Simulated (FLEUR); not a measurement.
Fe3Ge: equation of state with PBEsol

The system is Fe3Ge.

```
Ge Fe
1.0
     0.00000    2.87559    2.87559
     2.87559    0.00000    2.87559
     2.87559    2.87559    0.00000
Ge Fe
1 3
Direct
  0.00000 0.00000 0.00000
  0.75000 0.75000 0.75000
  0.25000 0.25000 0.25000
  0.50000 0.50000 0.50000
```

The cell comes from a database or a generator and needn't be the stable form of this composition.

```yaml
Program: FLEUR MaX-R8.1 (later development tree)
Task: equation of state
Functional: PBEsol
Potentials_or_basis: all-electron
Basis: FLAPW
Kmax: 4.64 1/bohr
k_mesh: 8 × 8 × 8
Occupations: fermi-dirac, width 0.05 eV
Spin: collinear spin, program default start
Gmax: 14.4 1/bohr
Muffin-tin_radii: Ge 2.11, Fe 2.11 bohr
lmax: Ge 9, Fe 9
lnonsphr: Ge 9, Fe 9
Local_orbitals_a_species: Ge 6, Fe 5
```

```yaml
Equilibrium_volume: "11.12 Å³/atom (rough: see the caveat)"
Bulk_modulus: 207 GPa (rough)
```

Energy against volume, from the lowest point:
```csv
volume (Å³/atom),energy (meV/atom)
11.176,0.00
11.414,4.09
11.651,14.38
11.889,29.04
12.127,47.04
12.365,68.56
12.602,93.20
```

Caveat: the minimum lies near or beyond the end of the volumes run.
